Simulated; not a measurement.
## Nudged elastic band run: Zr4Si4NO14, charge +1

input.yaml

```yaml
crystal:
  lattice:
    - [6.5737, 0.0, 0.0]
    - [0.0, 6.5737, 0.0]
    - [0.0, 0.0, 5.9638]
  atoms:
    - { symbol: Zr, position: [-0.01134636, 0.49842577, 0.24783429] }
    - { symbol: Zr, position: [0.00865828, -0.00157979, 0.00488833] }
    - { symbol: Si, position: [0.0782233, -0.00156896, 0.45745987] }
    - { symbol: Si, position: [0.52636323, -0.00158629, 0.25066346] }
    - { symbol: O, position: [0.49160047, 0.31158753, 0.82045453] }
    - { symbol: O, position: [0.68794068, -0.00158896, 0.04092238] }
    - { symbol: O, position: [-0.0083276, 0.18508327, 0.32012462] }
    - { symbol: O, position: [0.31149748, -0.00157976, 0.11342921] }
    - { symbol: O, position: [0.53006421, 0.17908296, 0.43909947] }
    - { symbol: "N", position: [0.17255682, -0.0016057, 0.7040438] }
    - { symbol: O, position: [0.53007955, 0.81774437, 0.43909913] }
    - { symbol: O, position: [0.30625093, 0.4984085, 0.18309764] }
    - { symbol: Zr, position: [0.47654044, -0.00158938, 0.7473788] }
    - { symbol: Zr, position: [0.4951082, 0.49841414, 0.50120115] }
    - { symbol: Si, position: [0.49057562, 0.49840923, 0.00014406] }
    - { symbol: Si, position: [-0.00736904, 0.4984229, 0.74884214] }
    - { symbol: O, position: [-0.00831057, 0.81176622, 0.32012343] }
    - { symbol: O, position: [0.17985599, 0.49841651, 0.56993997] }
    - { symbol: O, position: [0.49160176, 0.68523149, 0.82045489] }
    - { symbol: O, position: [0.80948835, 0.49842859, 0.56620207] }
    - { symbol: O, position: [-0.01579319, 0.6859595, 0.92878653] }
    - { symbol: O, position: [0.67595354, 0.49840956, 0.18074834] }
    - { symbol: O, position: [-0.01579188, 0.31087142, 0.92877198] }
total_charge: 1
basis:
  ecutwfc: 420.0
kpoints:
  mp_grid: { grid: [2, 2, 2] }
hamiltonian:
  xc: pbesol
  pseudopotentials: { kind: paw, paw: { folder: soft_1 } }
scf:
  occupations: { method: fermi_dirac, width: 0.05 }
  lower_state_search: "off"
neb:
  images: 7
  f_tol: 0.03
  initial_path: idpp
  max_iterations: 80
  optimiser: lbfgs
  final_atoms:
    - { symbol: Zr, position: [0.01170676, 0.5, 0.2472745] }
    - { symbol: Zr, position: [-0.00827329, 0.0, 0.0042251] }
    - { symbol: Si, position: [-0.07746861, 0.0, 0.45708843] }
    - { symbol: Si, position: [0.47422007, 0.0, 0.2500739] }
    - { symbol: O, position: [0.50878027, 0.31318081, 0.81982435] }
    - { symbol: O, position: [0.68905339, 0.0, 0.11273422] }
    - { symbol: O, position: [0.00890542, 0.18665892, 0.3196661] }
    - { symbol: O, position: [0.31257417, 0.0, 0.04041755] }
    - { symbol: O, position: [0.47059292, 0.18066648, 0.43847271] }
    - { symbol: "N", position: [-0.17203734, 0.0, 0.70353399] }
    - { symbol: O, position: [0.47059292, 0.81933352, 0.43847271] }
    - { symbol: O, position: [0.32444365, 0.5, 0.18015486] }
    - { symbol: Zr, position: [0.5238667, 0.0, 0.74686657] }
    - { symbol: Zr, position: [0.50530295, 0.5, 0.50054768] }
    - { symbol: Si, position: [0.5098091, 0.5, -0.00051355] }
    - { symbol: Si, position: [0.00773304, 0.5, 0.74824109] }
    - { symbol: O, position: [0.00890542, 0.81334108, 0.3196661] }
    - { symbol: O, position: [0.19092336, 0.5, 0.56568114] }
    - { symbol: O, position: [0.50878027, 0.68681919, 0.81982435] }
    - { symbol: O, position: [0.82060205, 0.5, 0.5692219] }
    - { symbol: O, position: [0.01612717, 0.68751112, 0.92822929] }
    - { symbol: O, position: [0.69413243, 0.5, 0.18246772] }
    - { symbol: O, position: [0.01612717, 0.31248888, 0.92822929] }
  order_check: true
```

Launched with:

```bash
$ dft run input.yaml --threads 2 --pin off --max-ram 5120MiB --backend cpu --events-out ev --progress --plain --runs-dir out
```

Output, in part (warnings, iteration lines):

```
NEB end point (image 0): max|allowed force component| = 2.676e-2 eV/Å (the criterion of neb.relax_end_points is 1.000e-2)
NEB end point (image 8): max|allowed force component| = 9.326e-3 eV/Å (the criterion of neb.relax_end_points is 1.000e-2)
NEB iter   1: max|band force component| = 6.912e0 eV/Å  barrier→ = 3.5479 eV  barrier← = 3.5479 eV  Δτ_max = 0.0988 Å  (87 SCF iters)
NEB iter   2: max|band force component| = 4.664e0 eV/Å  barrier→ = 3.2541 eV  barrier← = 3.2542 eV  Δτ_max = 0.0323 Å  (59 SCF iters)
NEB iter   3: max|band force component| = 1.726e0 eV/Å  barrier→ = 3.0484 eV  barrier← = 3.0484 eV  Δτ_max = 0.0478 Å  (49 SCF iters)
NEB iter   4: max|band force component| = 2.667e0 eV/Å  barrier→ = 2.9542 eV  barrier← = 2.9542 eV  Δτ_max = 0.0386 Å  (56 SCF iters)
NEB iter   5: max|band force component| = 3.374e0 eV/Å  barrier→ = 2.9565 eV  barrier← = 2.9565 eV  Δτ_max = 0.0489 Å  (52 SCF iters)
NEB iter   6: max|band force component| = 4.094e0 eV/Å  barrier→ = 2.9774 eV  barrier← = 2.9774 eV  Δτ_max = 0.0594 Å  (52 SCF iters)
NEB iter   7: max|band force component| = 5.297e0 eV/Å  barrier→ = 3.0639 eV  barrier← = 3.0639 eV  Δτ_max = 0.0769 Å  (50 SCF iters)
NEB iter   8: max|band force component| = 6.882e0 eV/Å  barrier→ = 3.1195 eV  barrier← = 3.1195 eV  Δτ_max = 0.0410 Å  (49 SCF iters)
[... lines left out ...]
NEB iter  80: max|band force component| = 2.275e-1 eV/Å  barrier→ = 2.8180 eV  barrier← = 2.8181 eV  CI = image 4  Δτ_max = 0.0228 Å  (25 SCF iters)
Error: NEB band did not converge after 80 iterations: max|band force component| = 2.28e-1 eV/Å (threshold 3.0e-2); raise `neb.max_iterations` in a new run, which can start from the last band evaluated (`neb.initial_path`, with `crystal.atoms` and `neb.final_atoms` set to its first and last images), …
```

The run ended unconverged. The band force fell under the threshold earlier too, but the program's further tests of the path sent the band on. The band didn't meet its force threshold, so its energies are provisional: the largest band force was still 0.23 eV/Å, and over the last iterations the top stayed at 2.82 eV. Limits of this set-up: coarse k mesh, PAW files made for another functional, no spin, though dangling bonds at a vacancy may carry it, a small cell, in which the defect meets its images, charged cell in a uniform background, uncorrected.

Final band:

| image | path coordinate (Å) | energy (eV) |
| --- | --- | --- |
| 0 | 0.00 | 0.00 |
| 1 | 0.42 | 0.10 |
| 2 | 0.84 | 0.77 |
| 3 | 1.26 | 2.16 |
| 4 | 1.69 | 2.82 |
| 5 | 2.12 | 2.17 |
| 6 | 2.54 | 0.78 |
| 7 | 2.97 | 0.10 |
| 8 | 3.39 | 0.00 |

Time of the run: 54 min on 2 threads of Arm Neoverse V1, on a shared host, peak memory 1.3 GiB.
